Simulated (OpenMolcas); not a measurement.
# Tc³⁺: CASSCF and CASPT2 terms and fine-structure levels

Aim: the low terms and levels of Tc³⁺, with their order and spacing, then second-order correlation under several settings.

The numbers are computed with OpenMolcas 26.06 (state-averaged CASSCF and CASPT2, spin-orbit coupling by RASSI with atomic mean-field integrals), except any that are marked as measured or tabulated.

### 1 Starting point

```
Species                           : Tc³⁺ (technetium, Z = 43, 40 electrons)
Basis                             : ANO-R1 [6s4p3d1f], 40 functions
Scalar Hamiltonian                : X2C, finite nucleus
Inactive shells                   : 1s 2s 2p 3s 3p 3d 4s 4p
Active space                      : 4 electrons in 5 orbitals (4d)
Some configurations of this space : 4d4
Orbitals                          : optimised for the ground-state spin in each parity, averaged over all roots
```

The outer shells:

4d4
```
4d [↑ ][↑ ][↑ ][↑ ][  ]
```

The work runs as a chain of OpenMolcas steps in one folder; each step below is one input file. Labels, J, g values, rates, χT and fits are worked out afterwards by a script from the matrices that RASSI stores.

### 2 One- and two-electron integrals

a.inp reads:

```
&GATEWAY
Coord
1

Tc 0.0 0.0 0.0
Basis=ANO-R1
Group=XYZ
NoMove
AngMom=0.0 0.0 0.0
AMFI
&SEWARD
```

Run with:

```
$ OMP_NUM_THREADS=1 MOLCAS_MEM=2252 MOLCAS_PROJECT=a pymolcas a.inp > a.log
```

What it wrote:

```text
Basis set label: TC.ANO-R...6S4P3D1F.

      Electronic valence basis set:
      ------------------
      Associated Effective Charge  43.000000 au
      Associated Actual Charge     43.000000 au
      Nuclear Model: Finite nucleus - Gaussian distribution
        Gaussian exponent, Xi/bohr**(-2):  2.14585E+08

      Shell  nPrim  nBasis  Cartesian Spherical Contaminant
         s      23       6        X
         p      16       4        X
         d      12       3                 X
         f       6       1                 X
                  Relativistic X2C integrals
                  Atomic mean-field integrals
```

### 3 CASSCF: quintets of even parity, 5 roots

a.inp reads:

```
&RASSCF
FileOrb=start.orb
Symmetry=1
Spin=5
nActEl=4 0 0
Inactive=9 9
Ras2=5 0
CIRoot=5 5 1
SDav=5
CIMx=300
Iter=120 100
PrWF=0.3
OrbListing=Nothing
MaxOrb=0
Atom
>>> COPY $Project.JobIph JOB001
```

start.orb holds the contracted functions of the basis, ordered by shell, or the orbitals of the step before.

What it wrote, cut to the lines that bear on the results:

```text
[...]
      Number of active orbitals                  5
[...]
      Spin quantum number                      2.0
[...]
      Active orbitals                            5   0
[...]
      Number of CSFs                             5
      Number of root(s) required                 5
[...]
      Convergence after  7 iterations
[...]
      Natural orbitals and occupation numbers for root  1
      sym 1:   0.000000   1.000000   1.000000   1.000000   1.000000
      Natural orbitals and occupation numbers for root  2
      sym 1:   1.000000   1.000000   1.000000   0.000000   1.000000
      Natural orbitals and occupation numbers for root  3
      sym 1:   1.000000   1.000000   1.000000   1.000000  -0.000000
::    RASSCF root number  1 Total energy:  -4281.29910082
::    RASSCF root number  2 Total energy:  -4281.29910082
::    RASSCF root number  3 Total energy:  -4281.29910082
::    RASSCF root number  4 Total energy:  -4281.29910082
::    RASSCF root number  5 Total energy:  -4281.29910082
```

### 4 Reference wave functions, triplets of even parity, 45 roots

a.inp reads:

```
&RASSCF
FileOrb=start.orb
Symmetry=1
Spin=3
nActEl=4 0 0
Inactive=9 9
Ras2=5 0
CIRoot=45 45 1
SDav=45
CIMx=300
Iter=120 100
PrWF=0.3
OrbListing=Nothing
MaxOrb=0
Atom
CIOnly
>>> COPY $Project.JobIph JOB002
```

Run with:

```
$ OMP_NUM_THREADS=1 MOLCAS_MEM=2252 MOLCAS_PROJECT=a pymolcas a.inp > a.log
```

What it wrote, cut to the lines that bear on the results:

```text
[...]
      Number of active orbitals                  5
[...]
      Spin quantum number                      1.0
[...]
      Active orbitals                            5   0
[...]
      Number of CSFs                            45
      Number of root(s) required                45
[...]
      Natural orbitals and occupation numbers for root  1
      sym 1:   1.115880   0.795417   0.960019   0.473752   0.654931
      Natural orbitals and occupation numbers for root  2
      sym 1:   0.478257   1.066901   0.968188   0.919217   0.567437
      Natural orbitals and occupation numbers for root  3
      sym 1:   0.787425   0.473231   1.132437   0.679525   0.927382
::    RASSCF root number  1 Total energy:  -4281.21985913
::    RASSCF root number  2 Total energy:  -4281.21985913
::    RASSCF root number  3 Total energy:  -4281.21985913
[...]
::    RASSCF root number 27 Total energy:  -4281.20012078
::    RASSCF root number 28 Total energy:  -4281.20012078
::    RASSCF root number 29 Total energy:  -4281.20012078
::    RASSCF root number 30 Total energy:  -4281.20012078
```

CIOnly: the orbitals of an earlier block are kept, and only the CI is solved.

### 5 CASSCF: singlets of even parity, 50 roots

a.inp reads:

```
&RASSCF
FileOrb=start.orb
Symmetry=1
Spin=1
nActEl=4 0 0
Inactive=9 9
Ras2=5 0
CIRoot=50 50 1
SDav=50
CIMx=300
Iter=120 100
PrWF=0.3
OrbListing=Nothing
MaxOrb=0
Atom
CIOnly
>>> COPY $Project.JobIph JOB003
```

What it wrote, cut to the lines that bear on the results:

```text
[...]
      Number of active orbitals                  5
[...]
      Spin quantum number                      0.0
[...]
      Active orbitals                            5   0
[...]
      Number of CSFs                            50
      Number of root(s) required                50
[...]
      Natural orbitals and occupation numbers for root  1
      sym 1:   0.373427   0.928247   1.088016   0.671255   0.939055
      Natural orbitals and occupation numbers for root  2
      sym 1:   0.790488   1.055444   0.547467   1.190444   0.416157
      Natural orbitals and occupation numbers for root  3
      sym 1:   1.024643   1.137395   0.886046   0.328671   0.623244
::    RASSCF root number  1 Total energy:  -4281.18023828
::    RASSCF root number  2 Total energy:  -4281.18023828
::    RASSCF root number  3 Total energy:  -4281.18023828
[...]
::    RASSCF root number 27 Total energy:  -4281.14381331
::    RASSCF root number 28 Total energy:  -4281.14381331
::    RASSCF root number 29 Total energy:  -4281.12102324
::    RASSCF root number 30 Total energy:  -4281.12102324
```

CIOnly: the orbitals of an earlier block are kept, and only the CI is solved.

### 6 State interaction with spin-orbit coupling

a.inp reads:

```
&RASSI
NrOfJobIphs=3 5 45 35
1 2 3 4 5
1 2 3 4 5 6 7 8 9 10 11 12 13 14 15 16 17 18 19 20 21 22 23 24 25 26 27
28 29 30 31 32 33 34 35 36 37 38 39 40 41 42 43 44 45
1 2 3 4 5 6 7 8 9 10 11 12 13 14 15 16 17 18 19 20 21 22 23 24 25 26 27
28 29 30 31 32 33 34 35
IphNames
JOB001
JOB002
JOB003
EJob
SpinOrbit
DIPRint=1.0
SOCoupling=1000.0
Subsets=2
MEES
Property=10
'ANGMOM' 1 'ANGMOM' 2 'ANGMOM' 3 'MLTPL  1' 1 'MLTPL  1' 2 'MLTPL  1' 3
'AMFI' 1 'AMFI' 2 'AMFI' 3 'MLTPL  2' 6
SOProperty=3
'ANGMOM' 1 'ANGMOM' 2 'ANGMOM' 3
```

What it wrote:

```text
SPIN-FREE ENERGIES:
  (Shifted by EMIN (a.u.) =      -4281.2991008244)

 SF State       Relative EMIN(au)   Rel lowest level(eV)    D:o, cm**(-1)      L_eff

     1             0.0000000000        0.0000000000              0.0000         2.0
     2             0.0000000000        0.0000000000              0.0000         2.0
     3             0.0000000000        0.0000000000              0.0000         2.0
     4             0.0000000000        0.0000000000              0.0000         2.0
     5             0.0000000000        0.0000000000              0.0000         2.0
     6             0.0792416985        2.1562764648          17391.5426         5.0
     7             0.0792416985        2.1562764648          17391.5426         5.0
     8             0.0792416985        2.1562764648          17391.5426         5.0
     9             0.0792416985        2.1562764648          17391.5426         5.0
    10             0.0792416985        2.1562764648          17391.5426         5.0
    11             0.0792416985        2.1562764648          17391.5426         5.0
    12             0.0792416985        2.1562764648          17391.5426         5.0
    13             0.0792416985        2.1562764648          17391.5426         5.0
    14             0.0792416985        2.1562764648          17391.5426         5.0
    15             0.0792416985        2.1562764648          17391.5426         5.0
    16             0.0792416985        2.1562764648          17391.5426         5.0
    17             0.0892228283        2.4278768436          19582.1474         1.0
    18             0.0892228283        2.4278768436          19582.1474         1.0
    19             0.0892228283        2.4278768436          19582.1474         1.0
    20             0.0911278902        2.4797162176          20000.2601         3.0
    21             0.0911278902        2.4797162176          20000.2601         3.0
    22             0.0911278902        2.4797162176          20000.2601         3.0
    23             0.0911278902        2.4797162176          20000.2601         3.0
    24             0.0911278902        2.4797162176          20000.2601         3.0
    25             0.0911278902        2.4797162176          20000.2601         3.0
    26             0.0911278902        2.4797162176          20000.2601         3.0
    27             0.0989800451        2.6933842379          21723.6089         4.0
    28             0.0989800451        2.6933842379          21723.6089         4.0
    29             0.0989800451        2.6933842379          21723.6089         4.0
    30             0.0989800451        2.6933842379          21723.6089         4.0
    31             0.0989800451        2.6933842379          21723.6089         4.0
    32             0.0989800451        2.6933842379          21723.6089         4.0
    33             0.0989800451        2.6933842379          21723.6089         4.0
    34             0.0989800451        2.6933842379          21723.6089         4.0
    35             0.0989800451        2.6933842379          21723.6089         4.0
    51             0.1188625478        3.2344146972          26087.3139         6.0
    52             0.1188625478        3.2344146972          26087.3139         6.0
    53             0.1188625478        3.2344146972          26087.3139         6.0
    54             0.1188625478        3.2344146972          26087.3139         6.0
    55             0.1188625478        3.2344146972          26087.3139         6.0
Eigenvalues of complex Hamiltonian:
   -----------------------------------
  (Shifted by EMIN (a.u.) =      -4281.2991008244)

 SO State       Relative EMIN(au)   Rel lowest level(eV)    D:o, cm**(-1)     J-value

     1            -0.0084064934        0.0000000000              0.0000         0.0
     2            -0.0068623277        0.0420188901            338.9052         0.6
     3            -0.0068623277        0.0420188901            338.9052         0.8
     4            -0.0068623277        0.0420188901            338.9052         0.8
     5            -0.0041129380        0.1168335964            942.3265         1.2
     6            -0.0041129380        0.1168335964            942.3265         1.2
     7            -0.0041129380        0.1168335964            942.3265         1.9
     8            -0.0041129380        0.1168335964            942.3265         1.7
     9            -0.0041129380        0.1168335964            942.3265         1.8
    10            -0.0005061936        0.2149781103           1733.9154         2.8
    11            -0.0005061936        0.2149781103           1733.9154         2.4
    12            -0.0005061936        0.2149781103           1733.9154         2.8
    13            -0.0005061936        0.2149781103           1733.9154         2.7
    14            -0.0005061936        0.2149781103           1733.9154         1.7
    15            -0.0005061936        0.2149781103           1733.9154         2.1
    16            -0.0005061936        0.2149781103           1733.9154         1.9
    17             0.0037145756        0.3298310906           2660.2672         3.8
    18             0.0037145756        0.3298310906           2660.2672         3.8
    19             0.0037145756        0.3298310906           2660.2672         3.7
    20             0.0037145756        0.3298310906           2660.2672         2.9
    21             0.0037145756        0.3298310906           2660.2672         3.6
    22             0.0037145756        0.3298310906           2660.2672         3.8
    23             0.0037145756        0.3298310906           2660.2672         1.7
    24             0.0037145756        0.3298310906           2660.2672         2.8
    25             0.0037145756        0.3298310906           2660.2672         1.7
    26             0.0740965617        2.2450224999          18107.3276         2.4
    27             0.0740965617        2.2450224999          18107.3276         2.0
    28             0.0740965617        2.2450224999          18107.3276         3.6
    29             0.0740965617        2.2450224999          18107.3276         3.1
    30             0.0740965617        2.2450224999          18107.3276         3.4
    31             0.0740965617        2.2450224999          18107.3276         3.7
    32             0.0740965617        2.2450224999          18107.3276         3.7
    33             0.0740965617        2.2450224999          18107.3276         3.2
    34             0.0740965617        2.2450224999          18107.3276         3.3
    35             0.0745195340        2.2565321616          18200.1593         0.0
    36             0.0775082593        2.3378595213          18856.1087         4.1
    37             0.0775082593        2.3378595213          18856.1087         4.2
    38             0.0775082593        2.3378595213          18856.1087         3.6
    39             0.0775082593        2.3378595213          18856.1087         2.9
    40             0.0775082593        2.3378595213          18856.1087         4.6
    41             0.0775082593        2.3378595213          18856.1087         3.9
Weights of the five most important spin-orbit-free states for each spin-orbit state.

 SO State  Total energy (au)           Spin-free states, spin, and weights
 -------------------------------------------------------------------------------------------------------
    1        -0.008406       1 2.0  0.1967    5 2.0  0.1967    3 2.0  0.1967    4 2.0  0.1967    2 2.0  0.1967
    2        -0.006862       5 2.0  0.2969    4 2.0  0.2650    2 2.0  0.1955    3 2.0  0.1243    1 2.0  0.1074
    3        -0.006862       1 2.0  0.2674    3 2.0  0.2364    4 2.0  0.1772    2 2.0  0.1766    5 2.0  0.1315
    4        -0.006862       3 2.0  0.2327    2 2.0  0.2213    1 2.0  0.2186    5 2.0  0.1651    4 2.0  0.1513
    5        -0.004113       5 2.0  0.2726    2 2.0  0.2030    4 2.0  0.1987    3 2.0  0.1856    1 2.0  0.1345
    6        -0.004113       5 2.0  0.2692    1 2.0  0.2185    3 2.0  0.2158    2 2.0  0.1773    4 2.0  0.1135
    7        -0.004113       1 2.0  0.2453    4 2.0  0.2097    5 2.0  0.2093    2 2.0  0.1947    3 2.0  0.1353
    8        -0.004113       4 2.0  0.2411    3 2.0  0.2408    2 2.0  0.2210    1 2.0  0.1851    5 2.0  0.1062
    9        -0.004113       4 2.0  0.2313    3 2.0  0.2169    1 2.0  0.2110    2 2.0  0.1983    5 2.0  0.1369
   10        -0.000506       3 2.0  0.2999    5 2.0  0.2310    2 2.0  0.1843    1 2.0  0.1581    4 2.0  0.1217
   11        -0.000506       5 2.0  0.3442    1 2.0  0.1898    3 2.0  0.1810    2 2.0  0.1543    4 2.0  0.1258
   12        -0.000506       4 2.0  0.2910    3 2.0  0.2201    2 2.0  0.1952    5 2.0  0.1696    1 2.0  0.1192
```

These steps took 21 s in all on 1 thread, shared host.

The roots that group into whole terms:

| configuration | term | E (cm-1) |
| --- | --- | --- |
| 4d4 | 5D | 0.0 |
| 4d4 | 3H | 17392 |
| 4d4 | 3P(1) | 19582 |
| 4d4 | 3F(1) | 20000 |
| 4d4 | 3G | 21724 |
| 4d4 | 1I | 26087 |
| 4d4 | 1G | 27682 |
| 4d4 | 3D | 27789 |
| 4d4 | 1S | 32178 |
| 4d4 | 1D | 34082 |
| 4d4 | 1F | 39084 |

Fine-structure levels, from the RASSI matrices grouped by J:

```
Configuration   Term  J  E (cm-1)  Leading %
          4d4     5D  0       0.0         98
          4d4     5D  1       339         99
          4d4     5D  2       942         99
          4d4     5D  3      1734        100
          4d4     5D  4      2660         99
          4d4     3H  4     18107         91
          4d4  3P(1)  0     18200         95
          4d4     3H  5     18856         95
          4d4     3H  6     19560         98
          4d4  3P(1)  1     20045         98
          4d4  3F(1)  3     21011         68
          4d4  3F(1)  2     21225         98
          4d4  3F(1)  4     21469         75
          4d4  3P(1)  2     22754         97
          4d4     3G  3     23500         68
          4d4     3G  4     23997         76
          4d4     3G  5     24457         95
          4d4     1I  6     28117         98
          4d4     3D  3     29336         98
          4d4     3D  2     29593         92
          4d4     3D  1     29963         99
          4d4     1G  4     30269         91
          4d4     1S  0     34443         96
          4d4     1D  2     36282         93
          4d4     1F  3     40834         95
```

The table of levels holds 25 of 31 computed; the rest, higher up, is left out.

Orbitals of the lowest block:

| shell | space | energy (hartree) | mean occupation | ⟨r²⟩ (bohr²) |
| --- | --- | --- | --- | --- |
| 1s | inactive | -778.7340 | 2.000 | 0.00157 |
| 2s | inactive | -114.9267 | 2.000 | 0.0262 |
| 2p | inactive | -102.7668 | 6.000 | 0.0207 |
| 3s | inactive | -22.1813 | 2.000 | 0.195 |
| 3p | inactive | -18.0749 | 6.000 | 0.199 |
| 3d | inactive | -11.4185 | 10.000 | 0.189 |
| 4s | inactive | -4.4076 | 2.000 | 1.27 |
| 4p | inactive | -3.1636 | 6.000 | 1.55 |
| 4d | RAS2 |  | 4.000 | 2.68 |

Transitions at CASSCF energies (vacuum wavelengths; branching counts decays inside the model space alone):

| upper | lower | type | λ (nm) | A (s-1) | branching % |
| --- | --- | --- | --- | --- | --- |
| 4d4 3D2 | 4d4 5D1 | M1 | 341.8 | 6.40e-01 | 33.7 |
| 4d4 3D2 | 4d4 5D3 | M1 | 359 | 5.84e-01 | 30.8 |
| 4d4 3D3 | 4d4 5D4 | M1 | 374.9 | 1.13e+00 | 58.1 |
| 4d4 3G4 | 4d4 5D4 | M1 | 468.7 | 3.66e-01 | 59.6 |
| 4d4 3P2(1) | 4d4 5D3 | M1 | 475.7 | 2.00e+00 | 86.4 |
| 4d4 3F2(1) | 4d4 5D2 | M1 | 493 | 6.43e-01 | 57.0 |
| 4d4 3F3(1) | 4d4 5D2 | M1 | 498.3 | 4.32e-01 | 26.1 |
| 4d4 3F4(1) | 4d4 5D3 | M1 | 506.7 | 4.30e-01 | 17.5 |
| 4d4 3F3(1) | 4d4 5D3 | M1 | 518.7 | 1.05e+00 | 63.6 |
| 4d4 3P1(1) | 4d4 5D2 | M1 | 523.5 | 3.33e+00 | 89.4 |
| 4d4 3F4(1) | 4d4 5D4 | M1 | 531.7 | 1.89e+00 | 76.8 |
| 4d4 3P0(1) | 4d4 5D1 | M1 | 559.9 | 4.42e+00 | 99.9 |
| 4d4 1D2 | 4d4 3F3(1) | M1 | 654.8 | 1.05e+00 | 31.1 |
| 4d4 1S0 | 4d4 3P1(1) | M1 | 694.5 | 5.14e+00 | 99.9 |
| 4d4 1D2 | 4d4 3P2(1) | M1 | 739.2 | 5.69e-01 | 16.8 |
| 4d4 1G4 | 4d4 3H4 | M1 | 822.2 | 5.01e-01 | 15.7 |
| 4d4 1F3 | 4d4 3D3 | M1 | 869.7 | 5.68e-01 | 28.0 |
| 4d4 1G4 | 4d4 3H5 | M1 | 876.2 | 7.05e-01 | 22.1 |
| 4d4 1I6 | 4d4 3H5 | M1 | 1080 | 3.68e-01 | 46.7 |
| 4d4 1G4 | 4d4 3F4(1) | M1 | 1136 | 1.10e+00 | 34.5 |
| 4d4 1I6 | 4d4 3H6 | M1 | 1169 | 4.18e-01 | 53.1 |
| 4d4 1G4 | 4d4 3G3 | M1 | 1477 | 3.94e-01 | 12.4 |

(Continued in part 2 of 4.)
